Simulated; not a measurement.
# BiTe: candidate structures

2 trial structures of BiTe are relaxed, then compared.

Computed with an electronic-structure code (DFT PBE, scalar-relativistic, plane waves, PAW, unless a step's input says otherwise).

## Step 1: The starting structure

The structure is cubic, space group Fm-3m (No. 225). Conventional cell: a = 6.470 Å, b = 6.470 Å, c = 6.470 Å, α = 90.00°, β = 90.00°, γ = 90.00°. Bi (site symmetry m-3m) is surrounded by 6 Te at 3.23 Å. Te (site symmetry m-3m) is surrounded by 6 Bi at 3.23 Å.

Coordinates:

```
CELL_PARAMETERS angstrom
0.00000 3.23500 3.23500
3.23500 0.00000 3.23500
3.23500 3.23500 0.00000
ATOMIC_POSITIONS crystal
Bi 0.00000 0.00000 0.00000
Te 0.50000 0.50000 0.50000
```

This is candidate A: structure reported for this formula (Fm-3m, No. 225).

## Step 2: A first look at the start (candidate A)

File input.yaml:

```yaml
crystal:
  lattice:
    - [0.0, 3.235, 3.235]
    - [3.235, 0.0, 3.235]
    - [3.235, 3.235, 0.0]
  atoms:
    - { symbol: Bi, position: [0.0, 0.0, 0.0] }
    - { symbol: Te, position: [0.5, 0.5, 0.5] }
basis:
  ecutwfc: 420
kpoints:
  mp_grid: { grid: [6, 6, 6] }
hamiltonian:
  xc: pbe
scf:
  occupations: { method: gaussian, width: 0.1 }
  lower_state_search: "off"
output:
  forces: true
  stress: true
  eigenvalues: true
```

Run with:

```sh
dft run input.yaml --threads 1 --pin off --max-ram 2560MiB --backend cpu --events-out ev --progress --plain --runs-dir out
```

Standard output, cut to the lines that bear on the results:

```text
[...]
SCF converged after 6 iterations
Free energy (F): -19376.643872 eV
[...]
E sigma→0 (E₀):  -19376.637656 eV
Entropy (-TS):   -0.012431 eV (-6.216 meV/atom)
Fermi energy:    9.719032 eV
[...]
--- Forces (eV/Å), atoms counted from 1 ---
  atom   1  Bi    -0.00000000     0.00000000    -0.00000000
  atom   2  Te     0.00000000    -0.00000000     0.00000000
[...]
--- Stress (GPa, compression-positive) ---
        0.937073      -0.000000       0.000000
       -0.000000       0.937073       0.000000
        0.000000       0.000000       0.937073
  P = ⅓ Tr σ = 0.9371 GPa (9.371 kbar)
--- Band table (eV; the first three rows and the last of 16) ---
  k-point 0: bands = ["-27.4450", "-27.4450", "-27.4438", "-27.4438", "-27.4438", "-13.3307", "-13.3307", "-13.3277", "-13.3277", "-13.3277", "-3.6954", "1.7055", "7.2780", "7.2780", "7.2780", "11.9793", "11.9793", "11.9793", "14.5129", "14.5129"]
[...]
```

Run time: 1.6 s. Hardware: 1 thread of Arm Neoverse V1, shared host; peak memory 0.32 GiB.

The probe gives pressure 0.9 GPa, largest force 0.00 eV/Å, gap on this mesh none (metal). The gap decides the next run's mesh: 16×16×16 points.

## Step 3: Full relaxation (candidate A)

Edit input.yaml of step 2 so:

```diff
@@ -11,3 +11,3 @@
 kpoints:
-  mp_grid: { grid: [6, 6, 6] }
+  mp_grid: { grid: [16, 16, 16] }
 hamiltonian:
@@ -16,3 +16,2 @@
   occupations: { method: gaussian, width: 0.1 }
-  lower_state_search: "off"
 output:
@@ -21 +20,6 @@
   eigenvalues: true
+relax:
+  adjacent_minimum: "off"
+  f_tol: 0.01
+  max_steps: 80
+  cell: { stress_tol: 0.05 }
```

Run with:

```sh
dft run input.yaml --threads 1 --pin off --max-ram 2560MiB --backend cpu --events-out ev --progress --plain --runs-dir out
```

Standard output, cut to the lines that bear on the results:

```text
Warning: RAYON_NUM_THREADS=1 ignored (pool sized by the plan → 1); use --threads N
[...]
Pseudopotentials: kind: paw
Pseudopotential: Bi, paw, valence charge 15, recommended cutoff 420 eV (normal), Bi.paw
Pseudopotential: Te, paw, valence charge 16, recommended cutoff 420 eV (normal), Te.paw
Functional definition: PBE
[...]
Crystal: 2 atoms, lattice volume = 67.710 Å³
Basis set: ecut = 420 eV, 1363 PW (Γ), exchange–correlation on 64×64×64 points (8 copies of the dense FFT grid, shifted against one another)
Bands: 20, of which v1, the nominal top of the filled ones, is band 16 counted from 1 (15 counted from 0)
Symmetry: 48 space group operations
Space group: Fm-3m (ITA 225), of the structure as read, at distance tolerance 4.1e-5 Å
k-points: 145 of 4096
[...]
SCF iter   1: F=—  HF=-19376.652946 eV  |F-HF|=—  |Δ(HF+E_count)|=         —  Δρ=1.01e-3  dr2=1.38e-3  ethr=1.77e-3  ⟨swp⟩=6.2  Hψ=14731  notcnv=0
[...]
       -0.010080      -0.000000      -0.000000
       -0.000000      -0.010080      -0.000000
       -0.000000      -0.000000      -0.010080
  P = ⅓ Tr σ = -0.0101 GPa (-0.101 kbar)
--- Band table (eV; the first three rows and the last of 145) ---
  k-point 0: bands = ["-27.6635", "-27.6635", "-27.6627", "-27.6627", "-27.6627", "-13.5614", "-13.5614", "-13.5592", "-13.5592", "-13.5592", "-3.8272", "1.4091", "7.0797", "7.0797", "7.0797", "11.7081", "11.7081", "11.7081", "14.2998", "14.2998"]
[...]
--- Relaxed structure (3 steps of the walk, 3 accepted, 1 SCFs on fresh bases) ---
  F+E_penalty+E_count = -19376.65351581 eV   max|allowed force component| = 9.795e-30 eV/Å   (the final SCF, on the basis selected at the relaxed cell)
  cell:  # Å, volume = 68.7752 Å³
    - [2.5476860164477846e-35, 3.251875504813107, 3.251875504813107]
    - [3.251875504813107, 7.388289447698606e-34, 3.251875504813107]
    - [3.251875504813107, 3.251875504813107, 4.585834829606032e-34]
  atoms:
    - { symbol: Bi, position: [-2.1705161016296008e-36, 5.271253389733728e-36, 5.271253389730062e-36] }
    - { symbol: Te, position: [0.5, 0.5, 0.5] }
```

Wall time 47 s (1 thread of Arm Neoverse V1, shared host); peak memory 0.47 GiB.

Step by step:

| step | E - E(step 1) (eV/cell) | largest force component (eV/Å) | pressure (GPa) | volume (Å³) |
| --- | --- | --- | --- | --- |
| 1 | 0.0000 | 0.0000 | 0.75 | 67.71 |
| 2 | -0.0017 | 0.0000 | -0.32 | 69.24 |
| 3 | -0.0022 | 0.0000 | -0.01 | 68.78 |
| 4 | -0.0024 | 0.0000 | -0.01 | 68.78 |

Step 1 is the start. Step 4 repeats the geometry before it on a plane-wave basis chosen anew for that cell, so its energy need not be comparable with the rows above.

Lengths and angles in the start's conventional setting:

|  | before | after | change |
| --- | --- | --- | --- |
| a (Å) | 6.470 | 6.504 | +0.5 % |
| b (Å) | 6.470 | 6.504 | +0.5 % |
| c (Å) | 6.470 | 6.504 | +0.5 % |
| volume (Å³/atom) | 33.86 | 34.39 | +1.6 % |
| shortest distance (Å) | 3.235 | 3.252 | +0.5 % |
| space group (0.01 Å) | Fm-3m | Fm-3m | same |

The run keeps the 48 symmetry operations of the start, so it could not have lowered the symmetry.

## Step 4: Variant: accuracy low, ecutwfc left out

File input.yaml:

```yaml
crystal:
  lattice:
    - [0.0, 3.2518755048, 3.2518755048]
    - [3.2518755048, 0.0, 3.2518755048]
    - [3.2518755048, 3.2518755048, 0.0]
  atoms:
    - { symbol: Bi, position: [0.0, 0.0, 0.0] }
    - { symbol: Te, position: [0.5, 0.5, 0.5] }
kpoints:
  mp_grid: { grid: [16, 16, 16] }
hamiltonian:
  xc: pbe
scf:
  occupations: { method: gaussian, width: 0.1 }
output:
  forces: true
  eigenvalues: true
  stress: true
accuracy: low
```

Run with:

```sh
dft run input.yaml --threads 1 --pin off --max-ram 2560MiB --backend cpu --events-out ev --progress --plain --runs-dir out
```

Standard output, cut to the lines that bear on the results:

```text
Warning: RAYON_NUM_THREADS=1 ignored (pool sized by the plan → 1); use --threads N
[...]
[... 4 set-up lines as earlier in the session ...]
[...]
Crystal: 2 atoms, lattice volume = 68.775 Å³
Basis set: ecut = 420 eV, 1363 PW (Γ), exchange–correlation on 64×64×64 points (8 copies of the dense FFT grid, shifted against one another)
Bands: 20, of which v1, the nominal top of the filled ones, is band 16 counted from 1 (15 counted from 0)
[... 2 set-up lines as earlier in the session ...]
k-points: 145 of 4096
[...]
SCF iter   1: F=—  HF=-19376.655169 eV  |F-HF|=—  |Δ(HF+E_count)|=         —  Δρ=1.04e-3  dr2=1.53e-3  ethr=1.77e-3  ⟨swp⟩=6.2  Hψ=14839  notcnv=0
[...]
SCF iter   6: F=-19376.653516 eV  HF=-19376.653516 eV  |F-HF|=9.50e-9  |Δ(HF+E_count)|=   3.04e-8  Δρ=5.03e-6  dr2=1.20e-8  ethr=3.23e-10  ⟨swp⟩=7.8  Hψ=15064  notcnv=0
[...]
SCF converged after 6 iterations
Free energy (F): -19376.653516 eV
[...]
E sigma→0 (E₀):  -19376.649551 eV
Entropy (-TS):   -0.007930 eV (-3.965 meV/atom)
Fermi energy:    9.582945 eV
[...]
--- Forces (eV/Å), atoms counted from 1 ---
  atom   1  Bi    -0.00000000     0.00000000     0.00000000
  atom   2  Te     0.00000000    -0.00000000    -0.00000000
[...]
--- Stress (GPa, compression-positive) ---
       -0.009997       0.000000       0.000000
        0.000000      -0.009997      -0.000000
       -0.000000       0.000000      -0.009997
  P = ⅓ Tr σ = -0.0100 GPa (-0.100 kbar)
--- Band table (eV; the first three rows and the last of 145) ---
  k-point 0: bands = ["-27.6634", "-27.6634", "-27.6626", "-27.6626", "-27.6626", "-13.5612", "-13.5612", "-13.5590", "-13.5590", "-13.5590", "-3.8272", "1.4092", "7.0797", "7.0797", "7.0797", "11.7081", "11.7081", "11.7081", "14.2998", "14.2998"]
[...]
```

Wall time 11 s (1 thread of Arm Neoverse V1, shared host); peak memory 0.44 GiB.

```tsv
run	ending	energy change	pressure (GPa)	gap (eV)	force (eV/Å)	cycles	time
step 3	converged	0	0.0	0.00	0.00	-	47 s
variant	converged	0.0 meV/atom	0.0	0.00	0.00	6	11 s
```

The changed keys (accuracy and ecutwfc) make no visible difference here (energy 0.0 meV/atom).

## Step 5: Candidate B: structure listed in a database for this formula (R-3m, No. 166)

Symmetry: R-3m, No. 166, trigonal system. The conventional cell has a = 4.845 Å, b = 4.845 Å, c = 9.952 Å, α = 90.00°, β = 90.00°, γ = 120.00°. Bi (site symmetry -3m) is surrounded by 6 Te at 3.25 Å. Te (site symmetry -3m) has 6 Bi at 3.25 Å as nearest neighbours.

```xyz
2
Lattice="2.4227 1.3988 3.3173 -2.4227 1.3988 3.3173 0.0000 -2.7975 3.3173" Properties=species:S:1:pos:R:3 pbc="T T T"
Bi    0.0000    0.0000    4.9759
Te    0.0000    0.0000    0.0000
```

## Step 6: Quick check of gap, pressure and forces (candidate B)

File input.yaml:

```yaml
crystal:
  lattice:
    - [2.4227077728, 1.3987509848, 3.3172919545]
    - [-2.4227077728, 1.3987509848, 3.3172919545]
    - [0.0, -2.7975019696, 3.3172919545]
  atoms:
    - { symbol: Bi, position: [0.5, 0.5, 0.5] }
    - { symbol: Te, position: [0.0, 0.0, 0.0] }
basis:
  ecutwfc: 420
kpoints:
  mp_grid: { grid: [6, 6, 6] }
hamiltonian:
  xc: pbe
scf:
  occupations: { method: gaussian, width: 0.1 }
  lower_state_search: "off"
output:
  forces: true
  stress: true
  eigenvalues: true
```

Run with:

```sh
dft run input.yaml --threads 1 --pin off --max-ram 2560MiB --backend cpu --events-out ev --progress --plain --runs-dir out
```

Standard output, cut to the lines that bear on the results:

```text
Warning: RAYON_NUM_THREADS=1 ignored (pool sized by the plan → 1); use --threads N
[...]
[... 4 set-up lines as earlier in the session ...]
[...]
Crystal: 2 atoms, lattice volume = 67.449 Å³
Basis set: ecut = 420 eV, 1307 PW (Γ), exchange–correlation on 60×60×60 points (8 copies of the dense FFT grid, shifted against one another)
Bands: 20, of which v1, the nominal top of the filled ones, is band 16 counted from 1 (15 counted from 0)
Symmetry: 12 space group operations
Space group: R-3m (ITA 166), of the structure as read, at distance tolerance 4.1e-5 Å
k-points: 32 of 216
[...]
SCF iter   1: F=—  HF=-19376.664966 eV  |F-HF|=—  |Δ(HF+E_count)|=         —  Δρ=7.67e-4  dr2=6.64e-4  ethr=1.77e-3  ⟨swp⟩=6.3  Hψ=3263  notcnv=0
[...]
SCF iter   6: F=-19376.663065 eV  HF=-19376.663065 eV  |F-HF|=2.82e-8  |Δ(HF+E_count)|=   1.02e-7  Δρ=8.32e-6  dr2=3.97e-8  ethr=3.23e-10  ⟨swp⟩=8.5  Hψ=3510  notcnv=0
[...]
SCF converged after 6 iterations
Free energy (F): -19376.663065 eV
[...]
E sigma→0 (E₀):  -19376.660115 eV
Entropy (-TS):   -0.005901 eV (-2.950 meV/atom)
Fermi energy:    9.825392 eV
[...]
--- Forces (eV/Å), atoms counted from 1 ---
  atom   1  Bi     0.00000000     0.00000000     0.00000000
  atom   2  Te     0.00000000     0.00000000    -0.00000000
[...]
--- Stress (GPa, compression-positive) ---
        0.010357       0.000000      -0.000000
        0.000000       0.010357      -0.000000
       -0.000000       0.000000      -0.232018
  P = ⅓ Tr σ = -0.0704 GPa (-0.704 kbar)
--- Band table (eV; the first three rows and the last of 32) ---
  k-point 0: bands = ["-27.3779", "-27.3779", "-27.3396", "-27.3396", "-27.3242", "-13.3792", "-13.3792", "-13.3651", "-13.3651", "-13.3500", "-3.6237", "1.5881", "6.9413", "6.9413", "8.2436", "11.7340", "12.3643", "12.3643", "13.9419", "13.9419"]
[...]
```

Run time: 2.6 s. Hardware: 1 thread of Arm Neoverse V1, shared host; peak memory 0.34 GiB.

The probe gives pressure -0.1 GPa, largest force 0.00 eV/Å, gap on this mesh none (metal). The gap decides the next run's mesh: 12×12×12 points.

## Step 7: Relaxing cell and atoms (candidate B)

Edit input.yaml of step 6 so:

```diff
@@ -11,3 +11,3 @@
 kpoints:
-  mp_grid: { grid: [6, 6, 6] }
+  mp_grid: { grid: [12, 12, 12] }
 hamiltonian:
@@ -16,3 +16,2 @@
   occupations: { method: gaussian, width: 0.1 }
-  lower_state_search: "off"
 output:
@@ -21 +20,6 @@
   eigenvalues: true
+relax:
+  adjacent_minimum: "off"
+  f_tol: 0.01
+  max_steps: 80
+  cell: { stress_tol: 0.05 }
```

Run with:

```sh
dft run input.yaml --threads 1 --pin off --max-ram 2560MiB --backend cpu --events-out ev --progress --plain --runs-dir out
```

Standard output, cut to the lines that bear on the results:

```text
Warning: RAYON_NUM_THREADS=1 ignored (pool sized by the plan → 1); use --threads N
[...]
[... 4 set-up lines as earlier in the session ...]
[...]
Crystal: 2 atoms, lattice volume = 67.449 Å³
Basis set: ecut = 420 eV, 1307 PW (Γ), exchange–correlation on 60×60×60 points (8 copies of the dense FFT grid, shifted against one another)
Bands: 20, of which v1, the nominal top of the filled ones, is band 16 counted from 1 (15 counted from 0)
[... 2 set-up lines as earlier in the session ...]
k-points: 189 of 1728
[...]
SCF iter   1: F=—  HF=-19376.663094 eV  |F-HF|=—  |Δ(HF+E_count)|=         —  Δρ=7.77e-4  dr2=6.70e-4  ethr=1.77e-3  ⟨swp⟩=6.2  Hψ=19266  notcnv=0
[...]
       -0.000000       0.028757      -0.000000
       -0.000000      -0.000000      -0.007721
  P = ⅓ Tr σ = 0.0166 GPa (0.166 kbar)
--- Band table (eV; the first three rows and the last of 189) ---
  k-point 0: bands = ["-27.3531", "-27.3531", "-27.3159", "-27.3159", "-27.3008", "-13.3539", "-13.3539", "-13.3414", "-13.3414", "-13.3270", "-3.6087", "1.6168", "6.9604", "6.9604", "8.2692", "11.7597", "12.3962", "12.3962", "13.9598", "13.9598"]
[...]
--- Relaxed structure (2 steps of the walk, 2 accepted, 1 SCFs on fresh bases) ---
  F+E_penalty+E_count = -19376.66138691 eV   max|allowed force component| = 4.007e-28 eV/Å   (the final SCF, on the basis selected at the relaxed cell)
  cell:  # Å, volume = 67.3459 Å³
    - [2.4222948305963494, 1.3985125725014413, 3.313344790079299]
    - [-2.4222948305963494, 1.3985125725014413, 3.313344790079299]
    - [-5.785022263788456e-19, -2.7970251450028827, 3.313344790079299]
  atoms:
    - { symbol: Bi, position: [0.5000000000000001, 0.5000000000000001, 0.5000000000000001] }
    - { symbol: Te, position: [6.299619579640404e-39, 6.299619579640404e-39, 6.299619579640404e-39] }
```

It took 46 s on 1 thread of Arm Neoverse V1, shared host; peak memory 0.5 GiB.

Step by step:

```
step  E - E(step 1) (eV/cell)  largest force component (eV/Å)  pressure (GPa)  volume (Å³)
   1                   0.0000                          0.0000           -0.05        67.45
   2                   0.0000                          0.0000            0.02        67.35
   3                   0.0000                          0.0000            0.02        67.35
```

Step 1 is the start. Step 3 repeats the geometry before it on a plane-wave basis chosen anew for that cell, so its energy need not be comparable with the rows above.

Lengths and angles in the start's conventional setting:

|  | before | after | change |
| --- | --- | --- | --- |
| a (Å) | 4.845 | 4.845 | 0.0 % |
| b (Å) | 4.845 | 4.845 | 0.0 % |
| c (Å) | 9.952 | 9.940 | -0.1 % |
| volume (Å³/atom) | 33.72 | 33.67 | -0.2 % |
| shortest distance (Å) | 3.252 | 3.251 | 0.0 % |
| space group (0.01 Å) | R-3m | R-3m | same |

The run keeps the 12 symmetry operations of the start, so it could not have lowered the symmetry.

## Step 8: Changing settings: dr2_threshold 1.0e-09

File input.yaml:

```yaml
crystal:
  lattice:
    - [2.4222948306, 1.3985125725, 3.3133447901]
    - [-2.4222948306, 1.3985125725, 3.3133447901]
    - [0.0, -2.797025145, 3.3133447901]
  atoms:
    - { symbol: Bi, position: [0.5, 0.5, 0.5] }
    - { symbol: Te, position: [0.0, 0.0, 0.0] }
basis:
  ecutwfc: 420
kpoints:
  mp_grid: { grid: [12, 12, 12] }
hamiltonian:
  xc: pbe
scf:
  occupations: { method: gaussian, width: 0.1 }
  convergence: { dr2_threshold: 1.0e-09 }
output:
  forces: true
  eigenvalues: true
  stress: true
```

Run with:

```sh
dft run input.yaml --threads 1 --pin off --max-ram 2560MiB --backend cpu --events-out ev --progress --plain --runs-dir out
```

Standard output, cut to the lines that bear on the results:

```text
Warning: output.stress: scf.convergence.dr2_threshold = 1e-9 eV is looser than the 2e-10 eV advised for a printed stress (1e-10 eV for each atom of the cell: 2). What an SCF threshold leaves in a stress goes as its square root, and in the free energy as the threshold itself, and one [...]
Warning: RAYON_NUM_THREADS=1 ignored (pool sized by the plan → 1); use --threads N
[...]
[... 4 set-up lines as earlier in the session ...]
[...]
Crystal: 2 atoms, lattice volume = 67.346 Å³
Basis set: ecut = 420 eV, 1307 PW (Γ), exchange–correlation on 60×60×60 points (8 copies of the dense FFT grid, shifted against one another)
Bands: 20, of which v1, the nominal top of the filled ones, is band 16 counted from 1 (15 counted from 0)
[... 2 set-up lines as earlier in the session ...]
k-points: 189 of 1728
[...]
SCF iter   1: F=—  HF=-19376.663134 eV  |F-HF|=—  |Δ(HF+E_count)|=         —  Δρ=7.72e-4  dr2=6.60e-4  ethr=1.77e-3  ⟨swp⟩=6.2  Hψ=19264  notcnv=0
[...]
SCF iter   8: F=-19376.661387 eV  HF=-19376.661387 eV  |F-HF|=1.46e-11  |Δ(HF+E_count)|=   1.11e-9  Δρ=4.09e-7  dr2=1.24e-10  ethr=3.23e-12  ⟨swp⟩=6.6  Hψ=15843  notcnv=0
[...]
SCF converged after 8 iterations
Free energy (F): -19376.661387 eV
[...]
E sigma→0 (E₀):  -19376.658119 eV
Entropy (-TS):   -0.006535 eV (-3.267 meV/atom)
Fermi energy:    9.888082 eV
[...]
--- Forces (eV/Å), atoms counted from 1 ---
  atom   1  Bi     0.00000000     0.00000000    -0.00000000
  atom   2  Te     0.00000000     0.00000000     0.00000000
[...]
--- Stress (GPa, compression-positive) ---
        0.028761       0.000000      -0.000000
       -0.000000       0.028761      -0.000000
       -0.000000      -0.000000      -0.007718
  P = ⅓ Tr σ = 0.0166 GPa (0.166 kbar)
--- Band table (eV; the first three rows and the last of 189) ---
  k-point 0: bands = ["-27.3531", "-27.3531", "-27.3158", "-27.3158", "-27.3008", "-13.3539", "-13.3539", "-13.3414", "-13.3414", "-13.3270", "-3.6087", "1.6168", "6.9604", "6.9604", "8.2692", "11.7597", "12.3962", "12.3962", "13.9598", "13.9598"]
[...]
```

It took 15 s on 1 thread of Arm Neoverse V1, shared host; peak memory 0.47 GiB.

```tsv
run	ending	energy change	pressure (GPa)	gap (eV)	force (eV/Å)	cycles	time
step 7	converged	0	0.0	0.00	0.00	-	46 s
variant	converged	0.0 meV/atom	0.0	0.00	0.00	8	15 s
```

Same state: the changed convergence setting leaves the energy within 0.5 meV/atom.

## Step 9: Ranking

Formation energies count from the elements, computed with the same settings in runs not shown here.

| candidate | start | space group at the end | atoms | volume (Å³/atom) | energy above the lowest (meV/atom) | gap on the mesh (eV) | formation energy (eV/atom) |
| --- | --- | --- | --- | --- | --- | --- | --- |
| B | structure listed in a database for this formula (R-3m, No. 166) | R-3m | 2 | 33.67 | 0.0 | 0.00 | -0.075 |
| A | structure reported for this formula (Fm-3m, No. 225) | Fm-3m | 2 | 34.39 | 4.3 | 0.00 | -0.071 |

In words: The lowest is B, in R-3m; A follows 4 meV/atom higher. The ranking holds among these candidates alone. With -0.08 eV/atom the lowest lies under the elements, which doesn't yet make it stable against other compounds of them. The runs treat Bi, Te without spin-orbit coupling.
